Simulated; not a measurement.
**C₂H₅BS: single points with varied inputs**

Aim: run C₂H₅BS under a spread of inputs, and see what each costs and gives.

Program: an electronic-structure code, Gaussian basis. Level of theory: the settings change from run to run. These are calculated values, not measurements.

### 1 The geometry

The structure was relaxed beforehand with PBE0-D4 in a triple-zeta def2 set.

9 atoms, charge 0, spin multiplicity 1.

Atoms are counted from 1 here; the program's logs count them from 0.

Bond lengths: C1–B2 1.567 Å, C1–H5 1.091 Å, C1–H6 1.099 Å, C1–H7 1.093 Å, B2–C3 1.533 Å, B2–H8 1.200 Å, C3–S4 1.621 Å, C3–H9 1.088 Å. Angles: B2–C1–H5 114.4°, B2–C1–H6 107.2°, B2–C1–H7 111.9°, H5–C1–H6 107.7°, H5–C1–H7 109.1°, H6–C1–H7 106.0°, C1–B2–C3 122.9°, C1–B2–H8 120.7°, C3–B2–H8 116.4°, B2–C3–S4 97.1°, B2–C3–H9 138.4°, S4–C3–H9 124.4°.

### 2 r2SCAN50/pcseg-2

This run has a point charge of 0.50 e beside it, high accuracy.

in.yaml reads:

```yaml
crystal:
  periodic: [false, false, false]
  atoms:
    - {symbol: C, position_ang: [-1.069561, 0.403765, -0.395018]}
    - {symbol: B, position_ang: [0.001122, -0.492380, 0.316433]}
    - {symbol: C, position_ang: [1.457678, -0.055311, 0.506563]}
    - {symbol: S, position_ang: [2.050436, -0.738991, -0.837807]}
    - {symbol: H, position_ang: [-0.656433, 1.254900, -0.938771]}
    - {symbol: H, position_ang: [-1.735837, 0.797119, 0.385405]}
    - {symbol: H, position_ang: [-1.704555, -0.177337, -1.067851]}
    - {symbol: H, position_ang: [-0.305325, -1.550302, 0.793143]}
    - {symbol: H, position_ang: [2.050976, 0.512236, 1.220902]}
basis:
  gaussian: {orbitals: pcseg-2, point_charges: [{charge: 0.50, position_ang: [4.689, -0.695, -0.112]}]}
hamiltonian: {xc: {name: r2SCAN50}}
accuracy: high
```

Started as:

```
$ dft run in.yaml --threads 2 --pin off --events-out ev --progress --plain --max-ram 4352MiB
```

Log:

```text
Functional definition: r2SCAN50
  name "r2SCAN50"
  cite "Bursch, Neugebauer, Ehlert & Grimme, J. Chem. Phys. 156, 134105 (2022) doi:10.1063/5.0086040"
  cite "Furness, Kaplan, Ning, Perdew & Sun, J. Phys. Chem. Lett. 11, 8208 (2020) doi:10.1021/acs.jpclett.0c02405"
  cite "Furness, Kaplan, Ning, Perdew & Sun, J. Phys. Chem. Lett. 11, 9248 (2020) doi:10.1021/acs.jpclett.0c03077"
  parent r2scan
  parameter a = 0.5
  parameter k0 = 0.174
  parameter k1 = 0.065
  parameter a1 = 4.9479
  exchange = (1 - a)*r2scan_x(k0 = k0, k1 = k1, a1 = a1) + a*exact_x
  correlation = r2scan_c
3498 factors; integrals over basis functions are off by at most 3.7e-9 eV
mean field evaluation 1: about -13659.0737 eV, gradient 4.7e1 eV
mean field evaluation 2: about -13658.6384 eV, gradient 4.7e1 eV
mean field evaluation 4: about -13664.5014 eV, gradient 3.0e0 eV
mean field evaluation 8: about -13664.6161 eV, gradient 1.2e-1 eV
mean field evaluation 16: about -13664.6162 eV, gradient 1.6e-4 eV
mean field -13664.61620564 eV, -502.1653833477 hartree, gradient 6.1e-8 eV, S^2 0.000000; 0 other end points of the search recorded, 0 dependent functions left out
reference -13664.61620631 eV, -502.1653833725 hartree; 19, 19 occupied and 175, 175 virtual orbitals, 3498 factors
Total energy: -13664.61620631 eV, -502.1653833725 hartree
```

Run time: 22 s. Hardware: 2 threads of Arm Neoverse V2, shared host; peak memory 1.1 GiB.

### 3 SPW92/def2-SVPD

This run has multiplicity 3, restricted open-shell orbitals, coordinates scaled by 0.92, finite nuclei, the search for lower states set to off.

in.yaml reads:

```yaml
crystal:
  periodic: [false, false, false]
  atoms:
    - {symbol: C, position_ang: [-0.983996, 0.371464, -0.363416]}
    - {symbol: B, position_ang: [0.001032, -0.452990, 0.291118]}
    - {symbol: C, position_ang: [1.341064, -0.050886, 0.466038]}
    - {symbol: S, position_ang: [1.886401, -0.679872, -0.770783]}
    - {symbol: H, position_ang: [-0.603918, 1.154508, -0.863669]}
    - {symbol: H, position_ang: [-1.596970, 0.733350, 0.354573]}
    - {symbol: H, position_ang: [-1.568191, -0.163150, -0.982423]}
    - {symbol: H, position_ang: [-0.280899, -1.426278, 0.729692]}
    - {symbol: H, position_ang: [1.886898, 0.471257, 1.123230]}
basis:
  gaussian: {orbitals: def2-SVPD, nuclear_model: gaussian}
magnetization: {spin_polarized: false, initial_magnetization: 2}
hamiltonian: {xc: {name: SPW92}}
scf: {lower_state_search: off}
```

The command is unchanged.

Log:

```text
Functional definition: SPW92
  name "SPW92"
  cite "Dirac, Proc. Camb. Phil. Soc. 26, 376 (1930) doi:10.1017/S0305004100016108"
  cite "Slater, Phys. Rev. 81, 385 (1951) doi:10.1103/PhysRev.81.385"
  cite "Perdew & Wang, Phys. Rev. B 45, 13244 (1992) doi:10.1103/PhysRevB.45.13244"
  exchange = slater_x
  correlation = pw_c
these checks for a lower state are left out or cut short: stability, starts, cluster_reference, orbital_swaps, neighbouring_geometries, increment
1087 factors; their error is unknown
mean field evaluation 1: about -13569.2535 eV, gradient 8.9e1 eV
mean field evaluation 2: about -13459.8774 eV, gradient 1.9e2 eV
mean field evaluation 4: about -13587.7225 eV, gradient 2.8e1 eV
mean field evaluation 8: about -13590.9077 eV, gradient 2.1e-1 eV
mean field evaluation 16: about -13590.8750 eV, gradient 1.5e-4 eV
mean field -13590.87502868 eV, -499.4554450780 hartree, gradient 3.8e-6 eV, S^2 2.000000; 0 other end points of the search recorded, 0 dependent functions left out
reference -13590.87508183 eV, -499.4554470311 hartree; 20, 18 occupied and 107, 109 virtual orbitals, 1087 factors
Total energy: -13590.87508183 eV, -499.4554470311 hartree
Checks for a lower state left out: stability, starts, cluster_reference, orbital_swaps, neighbouring_geometries, increment
```

Wall time 0.9 s (2 threads of Arm Neoverse V2, shared host).

### 4 r2SCAN0/aug-pcseg-2

This run has D3(BJ) with three-body dispersion, high accuracy, the search for lower states set to off.

in.yaml reads:

```yaml
crystal:
  periodic: [false, false, false]
  atoms:
    - {symbol: C, position_ang: [-1.069561, 0.403765, -0.395018]}
    - {symbol: B, position_ang: [0.001122, -0.492380, 0.316433]}
    - {symbol: C, position_ang: [1.457678, -0.055311, 0.506563]}
    - {symbol: S, position_ang: [2.050436, -0.738991, -0.837807]}
    - {symbol: H, position_ang: [-0.656433, 1.254900, -0.938771]}
    - {symbol: H, position_ang: [-1.735837, 0.797119, 0.385405]}
    - {symbol: H, position_ang: [-1.704555, -0.177337, -1.067851]}
    - {symbol: H, position_ang: [-0.305325, -1.550302, 0.793143]}
    - {symbol: H, position_ang: [2.050976, 0.512236, 1.220902]}
basis:
  gaussian: {orbitals: aug-pcseg-2}
hamiltonian: {xc: {name: r2SCAN0}, dispersion: d3bjatm}
accuracy: high
scf: {lower_state_search: off}
output: {forces: true}
```

The command is unchanged.

Log:

```text
Functional definition: r2SCAN0
  name "r2SCAN0"
  cite "Bursch, Neugebauer, Ehlert & Grimme, J. Chem. Phys. 156, 134105 (2022) doi:10.1063/5.0086040"
  cite "Furness, Kaplan, Ning, Perdew & Sun, J. Phys. Chem. Lett. 11, 8208 (2020) doi:10.1021/acs.jpclett.0c02405"
  cite "Furness, Kaplan, Ning, Perdew & Sun, J. Phys. Chem. Lett. 11, 9248 (2020) doi:10.1021/acs.jpclett.0c03077"
  parent r2scan
  parameter a = 0.25
  parameter k0 = 0.174
  parameter k1 = 0.065
  parameter a1 = 4.9479
  exchange = (1 - a)*r2scan_x(k0 = k0, k1 = k1, a1 = a1) + a*exact_x
  correlation = r2scan_c
these checks for a lower state are left out or cut short: stability, starts, cluster_reference, orbital_swaps, neighbouring_geometries, increment
4497 factors; integrals over basis functions are off by at most 3.5e-9 eV
mean field evaluation 1: about -13651.3569 eV, gradient 7.2e1 eV
mean field evaluation 2: about -13632.6602 eV, gradient 1.0e2 eV
mean field evaluation 4: about -13664.3636 eV, gradient 9.5e0 eV
mean field evaluation 8: about -13664.7573 eV, gradient 9.5e-1 eV
mean field evaluation 16: about -13664.7599 eV, gradient 2.1e-4 eV
mean field -13664.75986102 eV, -502.1706625855 hartree, gradient 5.8e-8 eV, S^2 0.000000; 0 other end points of the search recorded, 0 dependent functions left out
the calculation of the forces begins
reference -13664.75986297 eV, -502.1706626572 hartree; 19, 19 occupied and 284, 284 virtual orbitals, 4497 factors
Total energy: -13664.81758141 eV, -502.1727837707 hartree
Atom 0 at    -1.069561     0.403765    -0.395018 Å, force    -0.070001     0.055210    -0.032051 eV/Å
Atom 1 at     0.001122    -0.492380     0.316433 Å, force    -0.059781    -0.024014     0.061012 eV/Å
Atom 2 at     1.457678    -0.055311     0.506563 Å, force     0.017268     0.014497     0.004853 eV/Å
Atom 3 at     2.050436    -0.738991    -0.837807 Å, force     0.020401     0.056975     0.080078 eV/Å
Atom 4 at    -0.656433     1.254900    -0.938771 Å, force    -0.073950    -0.155004     0.097236 eV/Å
Atom 5 at    -1.735837     0.797119     0.385405 Å, force     0.115896    -0.069849    -0.136919 eV/Å
Atom 6 at    -1.704555    -0.177337    -1.067851 Å, force     0.114498     0.107035     0.121367 eV/Å
Atom 7 at    -0.305325    -1.550302     0.793143 Å, force     0.036663     0.125048    -0.053697 eV/Å
Atom 8 at     2.050976     0.512236     1.220902 Å, force    -0.100994    -0.109899    -0.141878 eV/Å
Dipole moment:    -0.033596     0.223529     0.221208 e Å
Checks for a lower state left out: stability, starts, cluster_reference, orbital_swaps, neighbouring_geometries, increment
```

It took 51 s on 2 threads of Arm Neoverse V2, shared host; peak memory 2.7 GiB.

Largest force 0.206 eV/Å, dipole 1.52 D.

### 5 CAM-B3LYP/def2-TZVP

in.yaml, as its differences from that of step 4:

```diff
@@ -13,6 +13,4 @@
 basis:
-  gaussian: {orbitals: aug-pcseg-2}
-hamiltonian: {xc: {name: r2SCAN0}, dispersion: d3bjatm}
-accuracy: high
-scf: {lower_state_search: off}
+  gaussian: {orbitals: def2-TZVP}
+hamiltonian: {xc: {name: CAM-B3LYP}}
 output: {forces: true}
```

Same command.

Log:

```text
Functional definition: CAM-B3LYP
  name "CAM-B3LYP"
  cite "Yanai, Tew & Handy, Chem. Phys. Lett. 393, 51 (2004) doi:10.1016/j.cplett.2004.06.011"
  cite "Iikura, Tsuneda, Yanai & Hirao, J. Chem. Phys. 115, 3540 (2001) doi:10.1063/1.1383587"
  cite "Becke, Phys. Rev. A 38, 3098 (1988) doi:10.1103/PhysRevA.38.3098"
  cite "Lee, Yang & Parr, Phys. Rev. B 37, 785 (1988) doi:10.1103/PhysRevB.37.785"
  cite "Vosko, Wilk & Nusair, Can. J. Phys. 58, 1200 (1980) doi:10.1139/p80-159"
  parameter alpha = 0.19
  parameter beta = 0.46
  parameter omega = 0.33/bohr
  parameter ac = 0.81
  # Exact exchange under (alpha + beta erf(omega r))/r, Becke's under what is left of 1/r.
  exchange = (1 - alpha - beta)*b88_x + beta*b88_x_sr(omega) + alpha*exact_x + beta*exact_x_lr(omega)
  correlation = (1 - ac)*vwn5_c + ac*lyp_c
1020 factors; their error is unknown
279 factors; integrals over basis functions are off by at most 2.1e-5 eV
mean field evaluation 1: about -13659.2507 eV, gradient 5.4e1 eV
mean field evaluation 2: about -13656.6192 eV, gradient 6.0e1 eV
mean field evaluation 4: about -13666.0032 eV, gradient 3.9e0 eV
mean field evaluation 8: about -13666.0388 eV, gradient 6.5e-2 eV
mean field evaluation 16: about -13666.0403 eV, gradient 1.7e-4 eV
mean field -13666.04026987 eV, -502.2177167430 hartree, gradient 8.5e-5 eV, S^2 0.000000; 0 other end points of the search recorded, 0 dependent functions left out
the calculation of the forces begins
reference -13666.04039329 eV, -502.2177212786 hartree; 19, 19 occupied and 141, 141 virtual orbitals, 1020 factors
Total energy: -13666.04039329 eV, -502.2177212786 hartree
Atom 0 at    -1.069561     0.403765    -0.395018 Å, force    -0.017725    -0.011732     0.027842 eV/Å
Atom 1 at     0.001122    -0.492380     0.316433 Å, force    -0.186060    -0.031982     0.170668 eV/Å
Atom 2 at     1.457678    -0.055311     0.506563 Å, force     0.085090    -0.106148    -0.219519 eV/Å
Atom 3 at     2.050436    -0.738991    -0.837807 Å, force     0.120443     0.104354     0.140042 eV/Å
Atom 4 at    -0.656433     1.254900    -0.938771 Å, force    -0.028564    -0.049491     0.025511 eV/Å
Atom 5 at    -1.735837     0.797119     0.385405 Å, force     0.035471    -0.019565    -0.050594 eV/Å
Atom 6 at    -1.704555    -0.177337    -1.067851 Å, force     0.036871     0.042700     0.034820 eV/Å
Atom 7 at    -0.305325    -1.550302     0.793143 Å, force     0.022809     0.130080    -0.059789 eV/Å
Atom 8 at     2.050976     0.512236     1.220902 Å, force    -0.068335    -0.058215    -0.068980 eV/Å
Dipole moment:    -0.016529     0.219434     0.218796 e Å
```

Wall time 3 s (2 threads of Arm Neoverse V2, shared host).

Largest force 0.258 eV/Å, dipole 1.49 D.

(Continued in part 2 of 2.)
